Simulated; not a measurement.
# BaAu2: one candidate structure

Where does BaAu2 go from the start given, structure reported for this formula (P6/mmm, No. 191)?

Computed with an electronic-structure code (DFT PBE, scalar-relativistic, plane waves, PAW, unless a step's input says otherwise).

## Step 1: Starting point

It takes space group P6/mmm (No. 191, hexagonal). Conventional cell: a = 4.804 Å, b = 4.804 Å, c = 4.119 Å, α = 90.00°, β = 90.00°, γ = 120.00°. Around Ba (site symmetry 6/mmm) lie 12 Au at 3.45 Å. Around Au (site symmetry -6m2) lie 3 Au at 2.77 Å.

Coordinates:

```cif
data_structure
_symmetry_space_group_name_H-M 'P6/mmm'
_symmetry_Int_Tables_number 191
_cell_length_a 4.8040
_cell_length_b 4.8040
_cell_length_c 4.1190
_cell_angle_alpha 90.000
_cell_angle_beta 90.000
_cell_angle_gamma 120.000
_cell_volume 82.32
loop_
_atom_site_label
_atom_site_type_symbol
_atom_site_symmetry_multiplicity
_atom_site_Wyckoff_symbol
_atom_site_fract_x
_atom_site_fract_y
_atom_site_fract_z
_atom_site_occupancy
Ba1 Ba 1 a 0.00000 0.00000 0.00000 1
Au1 Au 2 d 0.33333 0.66667 0.50000 1
```

## Step 2: A first look at the start

Contents of input.yaml:

```yaml
crystal:
  lattice:
    - [4.8040017148, 0.0, 0.0]
    - [-2.4020008574, 4.1603875249, 0.0]
    - [0.0, 0.0, 4.119]
  atoms:
    - { symbol: Ba, position: [0.0, 0.0, 0.0] }
    - { symbol: Au, position: [0.3333333333, 0.6666666667, 0.5] }
    - { symbol: Au, position: [0.6666666667, 0.3333333333, 0.5] }
basis:
  ecutwfc: 420
kpoints:
  mp_grid: { grid: [6, 6, 4] }
hamiltonian:
  xc: pbe
scf:
  occupations: { method: gaussian, width: 0.1 }
  lower_state_search: "off"
output:
  forces: true
  stress: true
  eigenvalues: true
```

Launch:

```console
$ dft run input.yaml --threads 1 --pin off --max-ram 2560MiB --backend cpu --events-out ev --progress --plain --runs-dir out
```

Output, cut to the lines that bear on the results:

```text
Warning: RAYON_NUM_THREADS=1 ignored (pool sized by the plan → 1); use --threads N
[...]
Pseudopotentials: kind: paw
Pseudopotential: Ba, paw, valence charge 10, recommended cutoff 420 eV (normal), Ba.paw
Pseudopotential: Au, paw, valence charge 19, recommended cutoff 420 eV (normal), Au.paw
Functional definition: PBE
[...]
Crystal: 3 atoms, lattice volume = 82.324 Å³
Basis set: ecut = 420 eV, 1609 PW (Γ), exchange–correlation on 72×72×60 points (8 copies of the dense FFT grid, shifted against one another)
Bands: 29, of which v1, the nominal top of the filled ones, is band 24 counted from 1 (23 counted from 0)
Symmetry: 24 space group operations
Space group: P6/mmm (ITA 191), of the structure as read, at distance tolerance 4.4e-5 Å
k-points: 21 of 144
[...]
SCF iter   1: F=—  HF=-32250.429147 eV  |F-HF|=—  |Δ(HF+E_count)|=         —  Δρ=2.06e-3  dr2=7.95e-3  ethr=1.77e-3  ⟨swp⟩=7.8  Hψ=3033  notcnv=0
[...]
SCF iter   8: F=-32250.426403 eV  HF=-32250.426403 eV  |F-HF|=3.95e-8  |Δ(HF+E_count)|=   1.26e-7  Δρ=4.66e-6  dr2=4.86e-8  ethr=2.08e-10  ⟨swp⟩=7.4  Hψ=3286  notcnv=0
[...]
SCF converged after 8 iterations
Free energy (F): -32250.426403 eV
[...]
E sigma→0 (E₀):  -32250.423708 eV
Entropy (-TS):   -0.005389 eV (-1.796 meV/atom)
Fermi energy:    13.150252 eV
[...]
--- Forces (eV/Å), atoms counted from 1 ---
  atom   1  Ba     0.00000000     0.00000000     0.00000000
  atom   2  Au    -0.00000000    -0.00000000     0.00000000
  atom   3  Au     0.00000000     0.00000000     0.00000000
[...]
--- Stress (GPa, compression-positive) ---
        3.569608       0.000000       0.000000
        0.000000       3.569608       0.000000
        0.000000       0.000000       2.150073
  P = ⅓ Tr σ = 3.0964 GPa (30.964 kbar)
--- Band table (eV; the first three rows and the last of 21) ---
[...]
```

Run time: 1.6 s. Hardware: 1 thread of Intel Xeon 6975P-C (Granite Rapids), shared host; peak memory 0.41 GiB.

Read-out: pressure 3.1 GPa, largest force 0.00 eV/Å, gap on this mesh none (metal). By this gap the next run takes a mesh of 12×12×12.

## Step 3: Full relaxation

Edit input.yaml of step 2 so:

```diff
@@ -12,3 +12,3 @@
 kpoints:
-  mp_grid: { grid: [6, 6, 4] }
+  mp_grid: { grid: [12, 12, 12] }
 hamiltonian:
@@ -17,3 +17,2 @@
   occupations: { method: gaussian, width: 0.1 }
-  lower_state_search: "off"
 output:
@@ -22 +21,6 @@
   eigenvalues: true
+relax:
+  adjacent_minimum: "off"
+  f_tol: 0.01
+  max_steps: 80
+  cell: { stress_tol: 0.05 }
```

Launch:

```console
$ dft run input.yaml --threads 1 --pin off --max-ram 2560MiB --backend cpu --events-out ev --progress --plain --runs-dir out
```

Output:

```text
Warning: RAYON_NUM_THREADS=1 ignored (pool sized by the plan → 1); use --threads N
Engine: dft, x86_64-unknown-linux-gnu
[... 4 set-up lines as earlier in the session ...]
  parameter kappa = 0.804
  parameter beta = 0.06672455060314922
  exchange = pbe_x(kappa = kappa, mu = beta*pi^2/3)
  correlation = pbe_c(beta = beta)
Crystal: 3 atoms, lattice volume = 82.324 Å³
Basis set: ecut = 420 eV, 1609 PW (Γ), exchange–correlation on 72×72×60 points (8 copies of the dense FFT grid, shifted against one another)
Bands: 29, of which v1, the nominal top of the filled ones, is band 24 counted from 1 (23 counted from 0)
[... 2 set-up lines as earlier in the session ...]
k-points: 133 of 1728
Non-local potential: Ba, projectors of the file, l = 0: 3, l = 1: 2, l = 2: 2, l = 3: 2
Non-local potential: Au, projectors of the file, l = 0: 3, l = 1: 2, l = 2: 2, l = 3: 1
PAW form: soft (Blöchl's): semilocal exchange-correlation on the pseudo side does not see the compensation charge
PAW one-centre angular grid: Ba, 194 points (default); XC on 64 Gauss nodes
PAW one-centre angular grid: Au, 590 points (default); XC on 64 Gauss nodes
Initial density: superposition of atomic densities (neutral atoms: chi_scale 0, normalization atom), corrected by the library's trained network
Initial wavefunctions: pseudopotential atomic-orbital guess
Functional: x = pbe(κ = 0.804, μ = 0.2195149727645171), c = pbe(β = 0.06672455060314922)
SCF iter   1: F=—  HF=-32250.439879 eV  |F-HF|=—  |Δ(HF+E_count)|=         —  Δρ=1.91e-3  dr2=5.91e-3  ethr=1.77e-3  ⟨swp⟩=7.9  Hψ=19148  notcnv=0
preconditioner: auto → Kerker (q_TF=auto, 2.494 Å⁻¹)  [metal: Δε(μ)=0.078 eV  Ē_g=8.572 eV  σ=0.100 eV  W_gap=0.38  n_scr=20 (ndim 8)  ℏωp=22.4 eV  f_vac=0.000  D(μ)=0.56/eV (n_scr^D=0)]
SCF iter   2: F=—  HF=-32250.438309 eV  |F-HF|=—  |Δ(HF+E_count)|=   1.57e-3  Δρ=1.35e-3  dr2=3.89e-3  ethr=1.23e-5  ⟨swp⟩=2.9  Hψ=6935  notcnv=0
SCF iter   3: F=—  HF=-32250.437632 eV  |F-HF|=—  |Δ(HF+E_count)|=   6.77e-4  Δρ=8.43e-4  dr2=8.98e-4  ethr=8.10e-6  ⟨swp⟩=2.1  Hψ=6062  notcnv=0  defer=4
SCF iter   4: F=—  HF=-32250.437460 eV  |F-HF|=—  |Δ(HF+E_count)|=   1.72e-4  Δρ=5.04e-4  dr2=2.69e-4  ethr=1.87e-6  ⟨swp⟩=2.4  Hψ=6429  notcnv=0  defer=4
SCF iter   5: F=—  HF=-32250.437434 eV  |F-HF|=—  |Δ(HF+E_count)|=   2.65e-5  Δρ=1.22e-4  dr2=2.11e-5  ethr=5.61e-7  ⟨swp⟩=2.0  Hψ=5715  notcnv=0  defer=4
SCF iter   6: F=—  HF=-32250.437436 eV  |F-HF|=—  |Δ(HF+E_count)|=   2.01e-6  Δρ=3.14e-5  dr2=1.88e-6  ethr=4.40e-8  ⟨swp⟩=2.0  Hψ=6654  notcnv=0  defer=3
SCF iter   7: F=—  HF=-32250.437436 eV  |F-HF|=—  |Δ(HF+E_count)|=   3.69e-7  Δρ=2.13e-5  dr2=7.87e-7  ethr=3.92e-9  ⟨swp⟩=2.0  Hψ=6479  notcnv=0  defer=3
SCF iter   8: F=-32250.437436 eV  HF=-32250.437436 eV  |F-HF|=7.25e-8  |Δ(HF+E_count)|=   1.43e-7  Δρ=6.32e-6  dr2=8.57e-8  ethr=2.08e-10  ⟨swp⟩=7.4  Hψ=21072  notcnv=0
SCF 1 converged in 8 iterations: F = -32250.437436 eV  dr2 = 8.57e-8
relax step   1: F+E_penalty+E_count = -32250.43743591 eV  Δ(F+E_penalty+E_count) = +0.000e0 eV  max|allowed force component| = 3.855e-17 eV/Å  Δτ_max = 0.0000 Å  P = +3.114 GPa  Ω = 82.324 Å³  (8 SCF iters, dr2 threshold 1.00e-7 eV, accepted)
Crystal: 3 atoms, lattice volume = 88.572 Å³
Basis set: ecut = 420 eV, 1725 PW (Γ), exchange–correlation on 72×72×60 points (8 copies of the dense FFT grid, shifted against one another)
Initial density: handed on by an earlier stage of this run
Initial wavefunctions: those handed on with the density
iter 1 solved again at ethr=3.22e-4 eV; its pass at ethr=3.10e-3 eV (dr2=1.54e-1 eV) is discarded
SCF iter   1: F=—  HF=-32250.520111 eV  |F-HF|=—  |Δ(HF+E_count)|=         —  Δρ=8.74e-3  dr2=1.55e-1  ethr=3.22e-4  ⟨swp⟩=2.2  Hψ=25497  notcnv=0
preconditioner: auto → Kerker (q_TF=auto, 2.463 Å⁻¹)  [metal: Δε(μ)=0.050 eV  Ē_g=8.500 eV  σ=0.100 eV  W_gap=0.27  n_scr=20 (ndim 8)  ℏωp=21.6 eV  f_vac=0.000  D(μ)=0.58/eV (n_scr^D=0)]
SCF iter   2: F=—  HF=-32250.486894 eV  |F-HF|=—  |Δ(HF+E_count)|=   3.32e-2  Δρ=3.93e-3  dr2=3.64e-2  ethr=3.22e-4  ⟨swp⟩=2.5  Hψ=6825  notcnv=0
SCF iter   3: F=—  HF=-32250.477107 eV  |F-HF|=—  |Δ(HF+E_count)|=   9.79e-3  Δρ=1.64e-3  dr2=6.12e-3  ethr=7.58e-5  ⟨swp⟩=2.2  Hψ=6259  notcnv=0
SCF iter   4: F=—  HF=-32250.474996 eV  |F-HF|=—  |Δ(HF+E_count)|=   2.11e-3  Δρ=4.81e-4  dr2=3.94e-4  ethr=1.27e-5  ⟨swp⟩=2.1  Hψ=6927  notcnv=0
SCF iter   5: F=—  HF=-32250.474921 eV  |F-HF|=—  |Δ(HF+E_count)|=   7.49e-5  Δρ=1.32e-4  dr2=1.55e-5  ethr=8.21e-7  ⟨swp⟩=2.1  Hψ=6815  notcnv=0
SCF iter   6: F=—  HF=-32250.474932 eV  |F-HF|=—  |Δ(HF+E_count)|=   1.17e-5  Δρ=3.24e-5  dr2=1.90e-6  ethr=3.22e-8  ⟨swp⟩=2.0  Hψ=6956  notcnv=0
SCF iter   7: F=-32250.474933 eV  HF=-32250.474933 eV  |F-HF|=3.01e-8  |Δ(HF+E_count)|=   2.50e-7  Δρ=8.81e-6  dr2=1.99e-7  ethr=6.25e-10  ⟨swp⟩=8.8  Hψ=22555  notcnv=0
SCF 2 converged in 7 iterations: F = -32250.474933 eV  dr2 = 1.99e-7
relax step   2: F+E_penalty+E_count = -32250.47493270 eV  Δ(F+E_penalty+E_count) = -3.750e-2 eV  max|allowed force component| = 7.401e-17 eV/Å  Δτ_max = 0.0000 Å  P = -0.852 GPa  Ω = 88.572 Å³  energy of the carried Pulay correction = -9.972e-4 eV  (7 SCF iters, dr2 threshold 3.00e-7 eV, accepted)
Crystal: 3 atoms, lattice volume = 87.368 Å³
Basis set: ecut = 420 eV, 1713 PW (Γ), exchange–correlation on 72×72×60 points (8 copies of the dense FFT grid, shifted against one another)
iter 1 solved again at ethr=1.38e-5 eV; its pass at ethr=3.10e-3 eV (dr2=6.63e-3 eV) is discarded
SCF iter   1: F=—  HF=-32250.482220 eV  |F-HF|=—  |Δ(HF+E_count)|=         —  Δρ=1.79e-3  dr2=6.02e-3  ethr=1.38e-5  ⟨swp⟩=3.2  Hψ=23262  notcnv=0
preconditioner: auto → Kerker (q_TF=auto, 2.469 Å⁻¹)  [metal: Δε(μ)=0.027 eV  Ē_g=8.352 eV  σ=0.100 eV  W_gap=0.15  n_scr=20 (ndim 8)  ℏωp=21.8 eV  f_vac=0.000  D(μ)=0.57/eV (n_scr^D=0)]
SCF iter   2: F=—  HF=-32250.480966 eV  |F-HF|=—  |Δ(HF+E_count)|=   1.25e-3  Δρ=7.68e-4  dr2=1.27e-3  ethr=1.25e-5  ⟨swp⟩=2.4  Hψ=6068  notcnv=0
SCF iter   3: F=—  HF=-32250.480643 eV  |F-HF|=—  |Δ(HF+E_count)|=   3.23e-4  Δρ=3.23e-4  dr2=2.21e-4  ethr=2.64e-6  ⟨swp⟩=2.2  Hψ=6254  notcnv=0
SCF iter   4: F=—  HF=-32250.480572 eV  |F-HF|=—  |Δ(HF+E_count)|=   7.07e-5  Δρ=9.25e-5  dr2=1.35e-5  ethr=4.61e-7  ⟨swp⟩=2.1  Hψ=6430  notcnv=0
SCF iter   5: F=—  HF=-32250.480569 eV  |F-HF|=—  |Δ(HF+E_count)|=   2.55e-6  Δρ=2.59e-5  dr2=6.06e-7  ethr=2.82e-8  ⟨swp⟩=2.2  Hψ=7079  notcnv=0
SCF iter   6: F=-32250.480569 eV  HF=-32250.480569 eV  |F-HF|=1.91e-8  |Δ(HF+E_count)|=   1.27e-7  Δρ=5.92e-6  dr2=6.00e-8  ethr=6.25e-10  ⟨swp⟩=8.0  Hψ=21651  notcnv=0
SCF 3 converged in 6 iterations: F = -32250.480569 eV  dr2 = 6.00e-8
relax step   3: F+E_penalty+E_count = -32250.48056935 eV  Δ(F+E_penalty+E_count) = -5.637e-3 eV  max|allowed force component| = 4.163e-17 eV/Å  Δτ_max = 0.0000 Å  P = -0.096 GPa  Ω = 87.368 Å³  energy of the carried Pulay correction = -8.061e-4 eV  (6 SCF iters, dr2 threshold 3.00e-7 eV, accepted)
Crystal: 3 atoms, lattice volume = 87.273 Å³
Basis set: ecut = 420 eV, 1689 PW (Γ), exchange–correlation on 72×72×60 points (8 copies of the dense FFT grid, shifted against one another)
iter 1 solved again at ethr=4.25e-7 eV; its pass at ethr=3.10e-3 eV (dr2=2.04e-4 eV) is discarded
SCF iter   1: F=—  HF=-32250.480918 eV  |F-HF|=—  |Δ(HF+E_count)|=         —  Δρ=2.73e-4  dr2=8.20e-5  ethr=4.25e-7  ⟨swp⟩=3.0  Hψ=23045  notcnv=0
preconditioner: auto → Kerker (q_TF=auto, 2.470 Å⁻¹)  [metal: Δε(μ)=0.026 eV  Ē_g=8.389 eV  σ=0.100 eV  W_gap=0.14  n_scr=20 (ndim 8)  ℏωp=21.8 eV  f_vac=0.000  D(μ)=0.56/eV (n_scr^D=0)]
SCF iter   2: F=—  HF=-32250.480904 eV  |F-HF|=—  |Δ(HF+E_count)|=   1.42e-5  Δρ=1.41e-4  dr2=1.95e-5  ethr=1.71e-7  ⟨swp⟩=2.4  Hψ=6295  notcnv=0
SCF iter   3: F=—  HF=-32250.480901 eV  |F-HF|=—  |Δ(HF+E_count)|=   3.05e-6  Δρ=4.12e-5  dr2=2.28e-6  ethr=4.07e-8  ⟨swp⟩=2.4  Hψ=6066  notcnv=0
SCF iter   4: F=—  HF=-32250.480901 eV  |F-HF|=—  |Δ(HF+E_count)|=   1.53e-7  Δρ=1.15e-5  dr2=1.74e-7  ethr=4.75e-9  ⟨swp⟩=2.0  Hψ=6662  notcnv=0
SCF iter   5: F=-32250.480901 eV  HF=-32250.480901 eV  |F-HF|=9.93e-9  |Δ(HF+E_count)|=  9.46e-11  Δρ=3.63e-6  dr2=1.83e-8  ethr=1.96e-10  ⟨swp⟩=6.9  Hψ=20114  notcnv=0
SCF 4 converged in 5 iterations: F = -32250.480901 eV  dr2 = 1.83e-8
relax step   4: F+E_penalty+E_count = -32250.48090100 eV  Δ(F+E_penalty+E_count) = -3.317e-4 eV  max|allowed force component| = 7.401e-17 eV/Å  Δτ_max = 0.0000 Å  P = +0.030 GPa  Ω = 87.273 Å³  energy of the carried Pulay correction = -7.884e-4 eV  (5 SCF iters, dr2 threshold 9.42e-8 eV, accepted)
Crystal: 3 atoms, lattice volume = 87.361 Å³
Basis set: ecut = 420 eV, 1701 PW (Γ), exchange–correlation on 72×72×60 points (8 copies of the dense FFT grid, shifted against one another)
iter 1 solved again at ethr=5.13e-8 eV; its pass at ethr=3.10e-3 eV (dr2=2.46e-5 eV) is discarded
SCF iter   1: F=—  HF=-32250.480912 eV  |F-HF|=—  |Δ(HF+E_count)|=         —  Δρ=1.17e-4  dr2=2.45e-5  ethr=5.13e-8  ⟨swp⟩=3.5  Hψ=22804  notcnv=0
preconditioner: auto → Kerker (q_TF=auto, 2.469 Å⁻¹)  [metal: Δε(μ)=0.023 eV  Ē_g=8.392 eV  σ=0.100 eV  W_gap=0.13  n_scr=20 (ndim 8)  ℏωp=21.8 eV  f_vac=0.000  D(μ)=0.57/eV (n_scr^D=0)]
SCF iter   2: F=—  HF=-32250.480916 eV  |F-HF|=—  |Δ(HF+E_count)|=   3.27e-6  Δρ=5.84e-5  dr2=5.96e-6  ethr=5.10e-8  ⟨swp⟩=2.3  Hψ=6075  notcnv=0
SCF iter   3: F=—  HF=-32250.480909 eV  |F-HF|=—  |Δ(HF+E_count)|=   6.50e-6  Δρ=2.19e-5  dr2=1.00e-6  ethr=1.24e-8  ⟨swp⟩=2.3  Hψ=6013  notcnv=0
SCF iter   4: F=—  HF=-32250.480909 eV  |F-HF|=—  |Δ(HF+E_count)|=   2.99e-7  Δρ=6.43e-6  dr2=5.89e-8  ethr=2.09e-9  ⟨swp⟩=2.1  Hψ=6506  notcnv=0
SCF iter   5: F=-32250.480909 eV  HF=-32250.480909 eV  |F-HF|=9.71e-10  |Δ(HF+E_count)|=   8.57e-9  Δρ=2.00e-6  dr2=3.91e-9  ethr=1.89e-11  ⟨swp⟩=6.7  Hψ=19230  notcnv=0
SCF 5 converged in 5 iterations: F = -32250.480909 eV  dr2 = 3.91e-9
relax step   5: F+E_penalty+E_count = -32250.48090886 eV  Δ(F+E_penalty+E_count) = -7.861e-6 eV  max|allowed force component| = 4.163e-17 eV/Å  Δτ_max = 0.0000 Å  P = +0.001 GPa  Ω = 87.361 Å³  energy of the carried Pulay correction = -8.014e-4 eV  (5 SCF iters, dr2 threshold 9.05e-9 eV, accepted)
Initial wavefunctions: pseudopotential atomic-orbital guess (no wavefunctions were taken with the density)
iter 1 solved again at ethr=6.59e-7 eV; its pass at ethr=3.10e-3 eV (dr2=3.16e-4 eV) is discarded
SCF iter   1: F=—  HF=-32250.480646 eV  |F-HF|=—  |Δ(HF+E_count)|=         —  Δρ=2.93e-4  dr2=2.83e-6  ethr=6.59e-7  ⟨swp⟩=3.9  Hψ=29494  notcnv=0
preconditioner: auto → Kerker (q_TF=auto, 2.469 Å⁻¹)  [metal: Δε(μ)=0.022 eV  Ē_g=8.390 eV  σ=0.100 eV  W_gap=0.12  n_scr=20 (ndim 8)  ℏωp=21.8 eV  f_vac=0.000  D(μ)=0.57/eV (n_scr^D=0)]
SCF iter   2: F=—  HF=-32250.481366 eV  |F-HF|=—  |Δ(HF+E_count)|=   7.20e-4  Δρ=1.49e-4  dr2=7.07e-7  ethr=5.89e-9  ⟨swp⟩=2.2  Hψ=6943  notcnv=0
SCF iter   3: F=—  HF=-32250.481603 eV  |F-HF|=—  |Δ(HF+E_count)|=   2.37e-4  Δρ=6.28e-6  dr2=2.49e-9  ethr=1.47e-9  ⟨swp⟩=2.0  Hψ=6799  notcnv=0
SCF iter   4: F=—  HF=-32250.481603 eV  |F-HF|=—  |Δ(HF+E_count)|=   3.74e-7  Δρ=7.23e-7  dr2=6.46e-10  ethr=5.19e-12  ⟨swp⟩=3.1  Hψ=7288  notcnv=0
SCF iter   5: F=—  HF=-32250.481603 eV  |F-HF|=—  |Δ(HF+E_count)|=  3.20e-10  Δρ=5.12e-7  dr2=2.40e-10  ethr=1.35e-12  ⟨swp⟩=2.2  Hψ=6997  notcnv=0
SCF iter   6: F=—  HF=-32250.481603 eV  |F-HF|=—  |Δ(HF+E_count)|=  2.91e-11  Δρ=1.26e-7  dr2=3.44e-11  ethr=1.00e-12  ⟨swp⟩=2.3  Hψ=7015  notcnv=0
SCF iter   7: F=-32250.481603 eV  HF=-32250.481603 eV  |F-HF|=1.09e-11  |Δ(HF+E_count)|=  1.82e-11  Δρ=3.31e-8  dr2=1.26e-12  ethr=1.00e-12  ⟨swp⟩=6.5  Hψ=20097  notcnv=0
SCF 6 converged in 7 iterations: F = -32250.481603 eV  dr2 = 1.26e-12
relax step   6: F+E_penalty+E_count = -32250.48160326 eV  Δ(F+E_penalty+E_count) = -6.944e-4 eV  max|allowed force component| = 4.472e-17 eV/Å  Δτ_max = 0.0000 Å  P = -0.006 GPa  Ω = 87.361 Å³  stress off target by 7.50e-3 GPa  SCF on the basis re-selected at this cell (its energy is not comparable with the rows above)  (7 SCF iters)
basis re-selected at this cell: Δ(F+E_penalty+E_count) = -6.944e-4 eV, ΔP = -0.007 GPa vs the last step (what re-selecting the basis moved, of the pressure what is left beyond the Pulay correction that the steps carried, after the strain that the cell walked since its last selection, with what the two solves' SCF thresholds leave and, on support functions, any second-order correction that the steps lacked; it is no measure of the basis error at this ecutwfc). This SCF's stress stands 7.50e-3 GPa from its target on what of the cell is left free (relax.cell.stress_tol is 5.00e-2 GPa) and its largest allowed force component is 4.47e-17 eV/Å (relax.f_tol is 1.00e-2 eV/Å): within both
SCF converged after 7 iterations
Free energy (F): -32250.481603 eV
Harris-Foulkes:  -32250.481603 eV  (|F-HF|=1.09e-11)
Internal energy: -32250.478765 eV  (E = F + TS)
E sigma→0 (E₀):  -32250.480184 eV
Entropy (-TS):   -0.002838 eV (-0.946 meV/atom)
Fermi energy:    12.152745 eV
--- Per-component energies (eV) ---
  E_band       = -749.898792
  E_kinetic    = 1380.179951
  E_local      = -5859.416183  (includes V_loc(G=0)·N_el)
  E_nonlocal   = 202.438261
  E_hartree    = 2486.930264
  E_xc         = -624.897315
  E_vxc        = -686.850367  (∫ρ·V_xc dr)
  E_paw        = -24639.030900  (= ΣΔE_a)
  E_vpaw       = -760.113831  (= ΣTr[D̂ρ^β])
  E_aug_tail   = 0.002843  (compensation charges beyond the density's cutoff)
  E_ewald      = -5196.685687
  E_smearing   = -0.002838  (= −TS)
  E_closure    = -0.000000  (closes the sum)
  Σ components = -32250.481603   (vs F -32250.481603, Δ=0.00e0)
--- Forces (eV/Å), atoms counted from 1 ---
  atom   1  Ba     0.00000000     0.00000000     0.00000000
  atom   2  Au     0.00000000     0.00000000     0.00000000
  atom   3  Au     0.00000000    -0.00000000    -0.00000000
  max |Σ_I F_I| component: 1.39e-17 eV/Å
--- Stress (GPa, compression-positive) ---
       -0.007504       0.000000      -0.000000
        0.000000      -0.007504      -0.000000
       -0.000000      -0.000000      -0.003249
  P = ⅓ Tr σ = -0.0061 GPa (-0.061 kbar)
--- Band table (eV; the first three rows and the last of 133) ---
  k-point 0: bands = ["-93.2479", "-93.2391", "-44.7388", "-44.7388", "-44.6833", "-44.6634", "-44.6343", "-44.6343", "-15.9539", "-1.1394", "-1.1394", "-1.0168", "5.4803", "7.3288", "7.7164", "7.7164", "7.7770", "7.7770", "8.1479", "8.1479", "8.4829", "8.7313", "8.7313", "13.1934", "13.1934", "13.8994", "14.8528", "15.5810", "16.8420"]
  k-point 1: bands = ["-93.2479", "-93.2391", "-44.7388", "-44.7388", "-44.6834", "-44.6634", "-44.6343", "-44.6343", "-15.9519", "-1.1359", "-1.1359", "-1.0560", "5.5501", "7.3713", "7.6852", "7.6852", "7.7883", "7.7883", "8.1193", "8.1193", "8.5138", "8.7471", "8.7471", "13.2841", "13.2841", "13.8733", "14.8828", "15.2979", "16.6587"]
  k-point 2: bands = ["-93.2479", "-93.2391", "-44.7388", "-44.7388", "-44.6835", "-44.6635", "-44.6343", "-44.6343", "-15.9464", "-1.1599", "-1.1264", "-1.1264", "5.7394", "7.5014", "7.6189", "7.6189", "7.8015", "7.8015", "8.0480", "8.0480", "8.6003", "8.7833", "8.7833", "13.4761", "13.5477", "13.5477", "14.9768", "15.1173", "16.2941"]
  k-point 132: bands = ["-93.2435", "-93.2435", "-44.7487", "-44.6867", "-44.6867", "-44.6738", "-44.6738", "-44.6242", "-15.9147", "-1.4397", "-1.2135", "-1.2135", "6.8723", "7.0533", "7.0533", "7.2640", "8.1746", "8.1746", "8.7570", "8.7570", "9.0379", "9.3490", "9.3490", "9.8665", "12.9531", "12.9531", "13.4282", "16.9652", "17.5668"]
--- Relaxed structure (5 steps of the walk, 5 accepted, 1 SCFs on fresh bases) ---
  F+E_penalty+E_count = -32250.48160326 eV   max|allowed force component| = 4.472e-17 eV/Å   (the final SCF, on the basis selected at the relaxed cell)
  cell:  # Å, volume = 87.3609 Å³
    - [4.877686600821297, -2.215454470309904e-36, 0.0]
    - [-2.4388433004106487, 4.22420050801021, 0.0]
    - [0.0, 0.0, 4.239930183826498]
  atoms:
    - { symbol: Ba, position: [-3.2717667363740387e-35, 7.265284864784088e-35, 0.0] }
    - { symbol: Au, position: [0.3333333333333333, 0.6666666666666666, 0.5] }
    - { symbol: Au, position: [0.6666666666666666, 0.3333333333333333, 0.5] }
```

Run time: 57 s. Hardware: 1 thread of Intel Xeon 6975P-C (Granite Rapids), shared host; peak memory 0.59 GiB.

The steps of the relaxation:

```csv
step,energy from step 1 (eV/cell),largest force component (eV/Å),pressure (GPa),volume (Å³)
1,0.0000,0.0000,3.11,82.32
2,-0.0375,0.0000,-0.85,88.57
3,-0.0431,0.0000,-0.10,87.37
4,-0.0435,0.0000,0.03,87.27
5,-0.0435,0.0000,0.00,87.36
6,-0.0442,0.0000,-0.01,87.36
```

Step 1 is the start. Step 6 repeats the geometry before it on a plane-wave basis chosen anew for that cell, so its energy need not be comparable with the rows above.

|  | before | after | change |
| --- | --- | --- | --- |
| a (Å) | 4.804 | 4.878 | +1.5 % |
| b (Å) | 4.804 | 4.878 | +1.5 % |
| c (Å) | 4.119 | 4.240 | +2.9 % |
| volume (Å³/atom) | 27.44 | 29.12 | +6.1 % |
| shortest distance (Å) | 2.774 | 2.816 | +1.5 % |
| space group (0.01 Å) | P6/mmm | P6/mmm | same |

Forces and stress were held to the start's 24 operations: a distortion of lower symmetry was not tested.

(Part 1 of 2 ends here.)
